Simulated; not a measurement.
# Sn2S3 (Ottemannite): properties at the relaxed cell, part 2 of 2

Aim: for Sn2S3 (Ottemannite), get the carriers' masses and compute the optical spectrum.

DFT PBE+D3(BJ), scalar-relativistic, plane waves, PAW.

**4. Dielectric function, independent particles**

File input.yaml:

```yaml
crystal:
  lattice:
    - [8.7872450017, 0.0, 0.0]
    - [0.0, 3.7854245931, 0.0]
    - [0.0, 0.0, 13.8154225186]
  atoms:
    - { symbol: Sn, position: [0.1681647474, 0.25, 0.0519603604] }
    - { symbol: Sn, position: [0.3318352526, 0.75, 0.5519603604] }
    - { symbol: Sn, position: [0.6681647474, 0.25, 0.4480396396] }
    - { symbol: Sn, position: [0.8318352526, 0.75, 0.9480396396] }
    - { symbol: Sn, position: [0.4954214009, 0.75, 0.1699895023] }
    - { symbol: Sn, position: [0.0045785991, 0.25, 0.6699895023] }
    - { symbol: Sn, position: [0.9954214009, 0.75, 0.3300104977] }
    - { symbol: Sn, position: [0.5045785991, 0.25, 0.8300104977] }
    - { symbol: S, position: [0.9822684208, 0.75, 0.1090314191] }
    - { symbol: S, position: [0.5177315792, 0.25, 0.6090314191] }
    - { symbol: S, position: [0.4822684208, 0.75, 0.3909685809] }
    - { symbol: S, position: [0.0177315792, 0.25, 0.8909685809] }
    - { symbol: S, position: [0.3436603236, 0.75, 0.9921111582] }
    - { symbol: S, position: [0.1563396764, 0.25, 0.4921111582] }
    - { symbol: S, position: [0.8436603236, 0.75, 0.5078888418] }
    - { symbol: S, position: [0.6563396764, 0.25, 0.0078888418] }
    - { symbol: S, position: [0.2926864502, 0.25, 0.2154392425] }
    - { symbol: S, position: [0.2073135498, 0.75, 0.7154392425] }
    - { symbol: S, position: [0.7926864502, 0.25, 0.2845607575] }
    - { symbol: S, position: [0.7073135498, 0.75, 0.7845607575] }
basis:
  ecutwfc: 420
kpoints:
  mp_grid: { grid: [4, 10, 4] }
hamiltonian:
  xc: pbe
  dispersion: d3bj
scf:
  occupations: { method: gaussian, width: 0.02 }
  n_extra_bands: 80
output:
  forces: false
  stress: false
  eigenvalues: true
  optics: { e_range: [0, 14], sigma: 0.1, nscf_kmesh: { grid: [6, 15, 6] } }
checkpoint:
  read: start.run
  write: ck
  compress: false
  write_wavefunctions: false
  write_every: 100000
```

The run is started by

```
> dft run input.yaml --threads 8 --pin off --max-ram 22528MiB --backend cpu --events-out ev --progress --plain --runs-dir out
```

The program printed:

```text
Warning: checkpoint.read: basis.xc_grid differs: saved 2, current 1 (points along each axis for each point of the dense box; where the key is left out runs that use forces, runs that use the stress, dielectric runs by a finite field, finite-displacement phonons, runs of phonons.displacement_patterns under a GGA or a meta-GGA, phonons by method: dfpt, dielectric runs by the response, runs on support functions, runs on PAW files under a meta-GGA or a hybrid on one, runs at kind: all_electron or under a hybrid on a GGA, runs under a text's formulas of a gradient, and runs on PAW files that evaluate rPW86 or Becke's exchange or LYP's correlation can take a finer level, which can go by the root key accuracy; a number is taken as typed: the saved number, typed, holds this deck to the state's level, where the deck is accepted there); the SCF iterates at this deck's level from the saved density; a trajectory continued from that state goes on on another energy surface; basis.xc_grid: 2, typed and accepted, keeps it on the saved one
Warning: RAYON_NUM_THREADS=8 ignored (pool sized by the plan → 8); use --threads N
scf.n_extra_bands = 80 over 92 filled bands (N_el = 184.0): the run solves 172 bands
Engine: dft, x86_64-unknown-linux-gnu
Pseudopotentials: kind: paw
Pseudopotential: Sn, paw, valence charge 14, recommended cutoff 420 eV (normal), Sn.paw
Pseudopotential: S, paw, valence charge 6, recommended cutoff 420 eV (normal), S.paw
Functional definition: PBE
  parameter kappa = 0.804
  parameter beta = 0.06672455060314922
  exchange = pbe_x(kappa = kappa, mu = beta*pi^2/3)
  correlation = pbe_c(beta = beta)
Crystal: 20 atoms, lattice volume = 459.549 Å³
Basis set: ecut = 420 eV, 8947 PW (Γ)
Bands: 172, of which v1, the nominal top of the filled ones, is band 92 counted from 1 (91 counted from 0)
Symmetry: 8 space group operations
Space group: Pnma (ITA 62), of the structure as read, at distance tolerance 7.7e-5 Å
k-points: 54 of 160
Non-local potential: Sn, projectors of the file, l = 0: 2, l = 1: 2, l = 2: 2, l = 3: 2
Non-local potential: S, projectors of the file, l = 0: 2, l = 1: 2, l = 2: 2
PAW form: soft (Blöchl's): semilocal exchange-correlation on the pseudo side does not see the compensation charge
PAW one-centre angular grid: Sn, 590 points (default); XC on 64 Gauss nodes
PAW one-centre angular grid: S, 110 points (default); XC on 64 Gauss nodes
Initial density: read from a saved state, or passed on in memory by an earlier SCF of this step, an earlier step, the calling program or the single point that the run made first
Initial wavefunctions: pseudopotential atomic-orbital guess
Functional: x = pbe(κ = 0.804, μ = 0.2195149727645171), c = pbe(β = 0.06672455060314922)
iter 1 solved again at ethr=1.47e-7 eV; its pass at ethr=3.10e-3 eV (dr2=2.70e-4 eV) is discarded
SCF iter   1: F=—  HF=-59033.051995 eV  |F-HF|=—  |Δ(HF+E_count)|=         —  Δρ=2.81e-6  dr2=3.50e-8  ethr=1.47e-7  ⟨swp⟩=10.3  Hψ=78152  notcnv=0  defer=18
eigensolver tolerance schedule: the retry pair's looser diagonalisation over-reported the residual by 7699.35 of it (diagonalisation noise at 0.57 of the residual, at the tolerance the schedule requests for it); recorded, not acted on — ethr = c·dr2/N_el stays at c = 1.0e-1
preconditioner: auto → Resta (q_TF=auto, 2.342 Å⁻¹)  ε∞=2.3  [insulator: Δε(μ)=0.498 eV  Ē_g=20.599 eV  σ=0.020 eV  W_gap=1.00  n_scr=110 (ndim 8)  ℏωp=23.5 eV  f_vac=0.000  D(μ)=0.00/eV (n_scr^D=0)  ε∞_Penn≈2.3]
SCF iter   2: F=—  HF=-59033.051874 eV  |F-HF|=—  |Δ(HF+E_count)|=   1.21e-4  Δρ=1.49e-6  dr2=9.74e-9  ethr=1.90e-11  ⟨swp⟩=3.4  Hψ=18341  notcnv=0  defer=11
SCF iter   3: F=—  HF=-59033.051874 eV  |F-HF|=—  |Δ(HF+E_count)|=   6.00e-9  Δρ=4.94e-7  dr2=1.30e-9  ethr=5.29e-12  ⟨swp⟩=2.0  Hψ=11982  notcnv=0  defer=11
SCF iter   4: F=—  HF=-59033.051874 eV  |F-HF|=—  |Δ(HF+E_count)|=   1.48e-9  Δρ=1.56e-7  dr2=1.31e-10  ethr=1.00e-12  ⟨swp⟩=2.0  Hψ=9138  notcnv=0  defer=11
SCF iter   5: F=—  HF=-59033.051874 eV  |F-HF|=—  |Δ(HF+E_count)|=  1.46e-10  Δρ=6.07e-8  dr2=1.23e-11  ethr=1.00e-12  ⟨swp⟩=1.0  Hψ=7019  notcnv=0  defer=11
iter 6 did not close the SCF: its close was put off for the readings that it lacked (scf_convergence_deferred on its scf_iter line)
SCF iter   6: F=-59033.051874 eV  HF=-59033.051874 eV  |F-HF|=0.00e0  |Δ(HF+E_count)|=  2.18e-11  Δρ=8.29e-9  dr2=4.38e-13  ethr=1.00e-12  ⟨swp⟩=1.0  Hψ=7045  notcnv=0  defer=11
iter 7 did not close the SCF: its close was put off for the readings that it lacked (scf_convergence_deferred on its scf_iter line)
SCF iter   7: F=-59033.051874 eV  HF=-59033.051874 eV  |F-HF|=0.00e0  |Δ(HF+E_count)|=  7.28e-12  Δρ=2.72e-9  dr2=4.00e-14  ethr=1.00e-12  ⟨swp⟩=1.0  Hψ=6969  notcnv=0  defer=11
iter 8 did not close the SCF: its close was put off for the readings that it lacked (scf_convergence_deferred on its scf_iter line)
SCF iter   8: F=-59033.051874 eV  HF=-59033.051874 eV  |F-HF|=2.91e-11  |Δ(HF+E_count)|=  2.18e-11  Δρ=5.67e-10  dr2=1.43e-15  ethr=1.00e-12  ⟨swp⟩=1.0  Hψ=6867  notcnv=0  defer=11
iter 9 did not close the SCF: its close was put off for the readings that it lacked (scf_convergence_deferred on its scf_iter line)
SCF iter   9: F=-59033.051874 eV  HF=-59033.051874 eV  |F-HF|=7.28e-12  |Δ(HF+E_count)|=  7.28e-12  Δρ=2.35e-10  dr2=2.45e-16  ethr=1.00e-12  ⟨swp⟩=1.0  Hψ=6867  notcnv=0  defer=11
SCF iter  10: F=-59033.051874 eV  HF=-59033.051874 eV  |F-HF|=1.46e-11  |Δ(HF+E_count)|=  7.28e-12  Δρ=4.29e-11  dr2=9.19e-18  ethr=1.00e-12  ⟨swp⟩=5.5  Hψ=31842  notcnv=0
SCF 1 converged in 10 iterations: F = -59033.051874 eV  dr2 = 9.19e-18
NSCF: frozen V_eff on 128 k-points
Optics k sum: 0 of 128 k-points
[...]
NSCF: frozen V_eff on 1 k-points
NSCF: frozen V_eff on 1 k-points
NSCF: frozen V_eff on 1 k-points
NSCF: frozen V_eff on 1 k-points
SCF converged after 10 iterations
Free energy (F): -59033.051874 eV
Harris-Foulkes:  -59033.051874 eV  (|F-HF|=1.46e-11)
Internal energy: -59033.051874 eV  (E = F + TS)
E sigma→0 (E₀):  -59033.051874 eV
Fermi energy:    8.205330 eV
--- Per-component energies (eV) ---
  E_band       = -843.217280
  E_kinetic    = 2771.368448
  E_local      = -10030.677354  (includes V_loc(G=0)·N_el)
  E_nonlocal   = 90.451698
  E_hartree    = 5527.554696
  E_xc         = -4222.193735
  E_vxc        = -1813.289028  (∫ρ·V_xc dr)
  E_paw        = -40304.473645  (= ΣΔE_a)
  E_vpaw       = -2916.180454  (= ΣTr[D̂ρ^β])
  E_aug_tail   = 0.000016  (compensation charges beyond the density's cutoff)
  E_ewald      = -12858.308201
  E_disp       = -6.773799  (pairwise vdW)
  E_smearing   = -0.000000  (= −TS)
  E_closure    = 0.000000  (closes the sum)
  Σ components = -59033.051874   (vs F -59033.051874, Δ=0.00e0)
--- Band table (eV; the first three rows and the last of 54) ---
  k-point 0: bands = ["-13.9953", "-13.9952", "-13.9634", "-13.9634", "-13.9435", "-13.9435", "-13.9323", "-13.9323", "-13.9205", "-13.9205", "-13.9117", "-13.9117", "-13.8953", "-13.8952", "-13.8757", "-13.8756", "-13.8735", "-13.8735", "-13.8604", "-13.8604", "-13.1677", "-13.1676", "-13.1669", "-13.1666", "-13.1302", "-13.1300", "-13.1295", "-13.1293", "-13.1016", "-13.1001", "-13.0996", "-13.0980", "-13.0937", "-13.0936", "-13.0928", "-13.0928", "-13.0843", "-13.0834", "-13.0833", "-13.0824", "-6.5140", "-6.3382", "-5.6282", "-5.4036", "-5.2217", "-5.0119", "-4.7387", "-4.6560", "-4.4874", "-4.4131", "-4.2303", "-3.9856", "0.5753", "0.5996", "0.7585", "0.9432", "1.0586", "1.6176", "1.6176", "2.8263", "3.0909", "3.3020", "3.7820", "3.8071", "4.2770", "4.2914", "4.4416", "4.4559", "4.9030", "5.2190", "5.2624", "5.4149", "5.4604", "5.7822", "5.8146", "5.8627", "6.0103", "6.0898", "6.1197", "6.1787", "6.1929", "6.2159", "6.3431", "6.4174", "6.4303", "6.5198", "6.5758", "6.6651", "6.7396", "7.1813", "7.9135", "7.9564", "8.7549", "8.8771", "8.8870", "9.1697", "10.2790", "10.4928", "10.5581", "10.7907", "11.1758", "11.1842", "11.5379", "11.5545", "11.6544", "11.6579", "11.7180", "11.7534", "11.9410", "12.0288", "12.2328", "12.5012", "12.6731", "12.7043", "12.8232", "12.9948", "13.1512", "13.5186", "13.8886", "13.9827", "14.0176", "14.4758", "14.7785", "14.9634", "14.9810", "15.5820", "15.7251", "15.7951", "15.9543", "16.0107", "16.2236", "16.5781", "16.6568", "16.6737", "16.6955", "16.7316", "16.8032", "16.8305", "17.0421", "17.1109", "17.3525", "17.3730", "17.6941", "17.9056", "17.9344", "17.9608", "18.0120", "18.0136", "18.2800", "18.4194", "18.7804", "18.7985", "18.8039", "18.9705", "19.1042", "19.1056", "19.1503", "19.2517", "19.2907", "19.3768", "19.3796", "19.4975", "19.6346", "20.1424", "20.1984", "20.4354", "20.5164", "20.5469", "20.7514", "20.7524", "20.9501", "21.1060"]
  k-point 1: bands = ["-13.9953", "-13.9952", "-13.9634", "-13.9634", "-13.9435", "-13.9435", "-13.9323", "-13.9323", "-13.9205", "-13.9205", "-13.9117", "-13.9117", "-13.8952", "-13.8952", "-13.8757", "-13.8757", "-13.8735", "-13.8735", "-13.8604", "-13.8604", "-13.1677", "-13.1676", "-13.1668", "-13.1666", "-13.1302", "-13.1301", "-13.1294", "-13.1293", "-13.1015", "-13.1006", "-13.0991", "-13.0981", "-13.0937", "-13.0936", "-13.0928", "-13.0928", "-13.0842", "-13.0837", "-13.0830", "-13.0825", "-6.4937", "-6.3718", "-5.5782", "-5.4208", "-5.2047", "-5.0551", "-4.7498", "-4.7238", "-4.3899", "-4.3885", "-4.2251", "-4.0283", "0.5867", "0.6620", "0.7209", "0.9003", "1.0895", "1.3629", "1.9620", "2.8247", "2.9711", "3.0572", "3.8049", "4.0161", "4.3098", "4.3638", "4.4148", "4.6053", "4.8401", "5.1348", "5.2550", "5.3330", "5.3928", "5.7022", "5.8619", "5.8805", "6.0225", "6.0437", "6.1204", "6.1877", "6.2373", "6.3676", "6.3854", "6.4641", "6.4932", "6.5007", "6.5944", "6.6545", "6.6654", "7.1104", "7.9334", "7.9498", "8.5511", "8.6606", "9.0607", "9.2313", "10.3490", "10.5451", "10.5532", "10.7460", "11.1790", "11.2092", "11.3876", "11.4604", "11.6476", "11.7706", "11.9013", "11.9032", "12.0066", "12.1029", "12.1234", "12.4976", "12.6391", "12.6828", "12.7990", "13.0812", "13.3926", "13.4253", "13.6685", "13.8645", "13.9414", "14.2638", "14.8115", "14.9262", "15.2115", "15.6174", "15.6621", "15.7540", "15.9335", "16.0574", "16.2633", "16.5410", "16.5715", "16.6071", "16.6903", "16.7698", "16.7712", "16.9547", "17.0750", "17.2654", "17.2834", "17.6617", "17.6640", "17.7580", "17.7945", "17.8380", "17.9924", "18.0881", "18.1816", "18.2556", "18.6114", "18.9011", "18.9416", "18.9617", "19.0068", "19.0467", "19.1954", "19.3664", "19.4091", "19.4576", "19.5991", "19.6403", "19.9191", "20.0019", "20.1075", "20.4090", "20.5614", "20.6074", "20.7896", "20.8540", "20.9083", "21.2101"]
  k-point 2: bands = ["-13.9953", "-13.9953", "-13.9634", "-13.9634", "-13.9435", "-13.9435", "-13.9323", "-13.9323", "-13.9205", "-13.9205", "-13.9117", "-13.9117", "-13.8952", "-13.8952", "-13.8757", "-13.8757", "-13.8735", "-13.8735", "-13.8604", "-13.8604", "-13.1677", "-13.1677", "-13.1667", "-13.1667", "-13.1301", "-13.1301", "-13.1294", "-13.1294", "-13.1011", "-13.1011", "-13.0985", "-13.0985", "-13.0936", "-13.0936", "-13.0928", "-13.0928", "-13.0840", "-13.0840", "-13.0827", "-13.0827", "-6.4389", "-6.4389", "-5.4826", "-5.4826", "-5.1456", "-5.1456", "-4.7591", "-4.7591", "-4.3506", "-4.3506", "-4.1385", "-4.1385", "0.6450", "0.6450", "0.7868", "0.7868", "1.1874", "1.1874", "2.4024", "2.4024", "2.9740", "2.9740", "3.9124", "3.9124", "4.3582", "4.3582", "4.7972", "4.7972", "4.8252", "4.8252", "5.2724", "5.2724", "5.3307", "5.3307", "5.9352", "5.9352", "6.1223", "6.1223", "6.2139", "6.2139", "6.2596", "6.2596", "6.4428", "6.4428", "6.5573", "6.5573", "6.6279", "6.6279", "6.8268", "6.8268", "7.9388", "7.9388", "8.4729", "8.4729", "9.2087", "9.2087", "10.4774", "10.4774", "10.6209", "10.6209", "11.2332", "11.2332", "11.3407", "11.3407", "11.8276", "11.8276", "11.8454", "11.8454", "12.2247", "12.2247", "12.2956", "12.2956", "12.6310", "12.6310", "13.0160", "13.0160", "13.3255", "13.3255", "13.7153", "13.7153", "13.9616", "13.9616", "14.8696", "14.8696", "15.5422", "15.5422", "15.6756", "15.6756", "15.9327", "15.9327", "16.3563", "16.3563", "16.5662", "16.5662", "16.8023", "16.8023", "16.8300", "16.8300", "17.2913", "17.2913", "17.4764", "17.4764", "17.7579", "17.7579", "17.7963", "17.7963", "18.0549", "18.0549", "18.1774", "18.1774", "18.5676", "18.5676", "18.5796", "18.5796", "19.2139", "19.2139", "19.5320", "19.5320", "19.6684", "19.6684", "19.7616", "19.7616", "20.0607", "20.0607", "20.1042", "20.1042", "20.5945", "20.5945", "20.9856", "20.9856", "21.1670", "21.1670"]
  k-point 53: bands = ["-13.9989", "-13.9989", "-13.9989", "-13.9989", "-13.9451", "-13.9451", "-13.9451", "-13.9451", "-13.8966", "-13.8966", "-13.8966", "-13.8966", "-13.8726", "-13.8726", "-13.8726", "-13.8726", "-13.8713", "-13.8713", "-13.8713", "-13.8713", "-13.1497", "-13.1497", "-13.1497", "-13.1497", "-13.1290", "-13.1290", "-13.1290", "-13.1290", "-13.1203", "-13.1203", "-13.1203", "-13.1203", "-13.0964", "-13.0964", "-13.0964", "-13.0964", "-13.0665", "-13.0665", "-13.0665", "-13.0665", "-4.9060", "-4.9060", "-4.9060", "-4.9060", "-4.4182", "-4.4182", "-4.4182", "-4.4182", "-4.1593", "-4.1593", "-4.1593", "-4.1593", "0.0722", "0.0722", "0.0722", "0.0722", "1.2500", "1.2500", "1.2500", "1.2500", "2.8505", "2.8505", "2.8505", "2.8505", "3.3049", "3.3049", "3.3049", "3.3049", "4.1011", "4.1011", "4.1011", "4.1011", "4.7714", "4.7714", "4.7714", "4.7714", "5.3206", "5.3206", "5.3206", "5.3206", "6.1555", "6.1555", "6.1555", "6.1555", "6.3658", "6.3658", "6.3658", "6.3658", "6.6856", "6.6856", "6.6856", "6.6856", "8.9674", "8.9674", "8.9674", "8.9674", "10.4207", "10.4207", "10.4207", "10.4207", "11.3743", "11.3743", "11.3743", "11.3743", "12.1733", "12.1733", "12.1733", "12.1733", "12.5818", "12.5818", "12.5818", "12.5818", "13.2975", "13.2975", "13.2975", "13.2975", "13.6567", "13.6567", "13.6567", "13.6567", "14.4940", "14.4940", "14.4940", "14.4940", "15.1245", "15.1245", "15.1245", "15.1245", "16.7288", "16.7288", "16.7288", "16.7288", "17.2455", "17.2455", "17.2455", "17.2455", "17.9790", "17.9790", "17.9790", "17.9790", "18.5519", "18.5519", "18.5519", "18.5519", "19.1344", "19.1344", "19.1344", "19.1344", "19.5385", "19.5385", "19.5385", "19.5385", "20.1237", "20.1237", "20.1237", "20.1237", "20.5979", "20.5979", "20.5979", "20.5979", "21.0621", "21.0621", "21.0621", "21.0621", "21.6145", "21.6145", "21.6145", "21.6145", "21.8593", "21.8593", "21.8593", "21.8593"]
```

Run time: 14 min. Hardware: 8 threads of Intel Xeon Platinum 8259CL at 2.50GHz (Skylake/Cascade Lake), shared host; peak memory 10 GiB.

This is the independent-particle response: no local fields and no excitons. The solved bands cover transitions up to 12.0 eV in what follows. Bands above them add 0.14 to ε₁ at zero energy, put in as a constant. From optics.tsv, light polarised along x:

```
E (eV)     ε₁     ε₂
   0.4  13.17   0.06
   0.8  12.16   1.70
   1.2  13.03   0.87
   1.6  14.99   2.35
   2.0  16.16   4.86
   2.4  14.92   8.43
   2.8  12.53  11.34
   3.2  11.17  13.26
   3.6   8.23  11.71
   4.0   5.17  15.29
   4.4   3.67  13.95
   4.8  -0.59  11.85
   5.2  -0.87   9.99
   5.6  -0.55   8.61
   6.0  -1.26   9.85
   6.4  -2.96   7.67
   6.8  -2.77   6.04
   7.2  -2.69   4.96
   7.6  -1.95   4.08
   8.0  -1.81   4.41
   8.4  -1.60   3.79
   8.8  -1.40   3.80
   9.2  -1.96   3.39
   9.6  -1.66   3.04
  10.0  -1.69   2.88
  10.4  -2.06   2.58
  10.8  -1.88   2.04
  11.2  -1.79   1.70
  11.6  -1.55   1.43
  12.0  -1.40   1.23
```

**5. Summary of results**

The summary covers parts 1 to 2.

| quantity | value |
| --- | --- |
| gap over the zone | 0.44 eV, indirect |
| valence top, conduction bottom (fractional k) | (-0.120, 0.000, 0.000), (0.000, 0.484, 0.490) |
| hole masses | 0.36 to 1.89 m0 along the directions sampled |
| highest peak of ε₂ (x) | 15.3 at 4.0 eV |
| reflectivity at 2.2 eV (x) | 0.39 |
| ε₁ at zero energy (x) | 12.46 |
| α passes 10⁴ cm⁻¹ (x) | at 0.6 eV |

**Reading.** Absorption along x passes 10⁴ cm⁻¹ at 0.6 eV, beside a least direct gap of 0.53 eV on the SCF mesh. The energies are Kohn-Sham differences, with no quasiparticle shift and no excitons. With a semilocal gap the spectrum usually lies too low in energy, while excitons would move weight downwards.
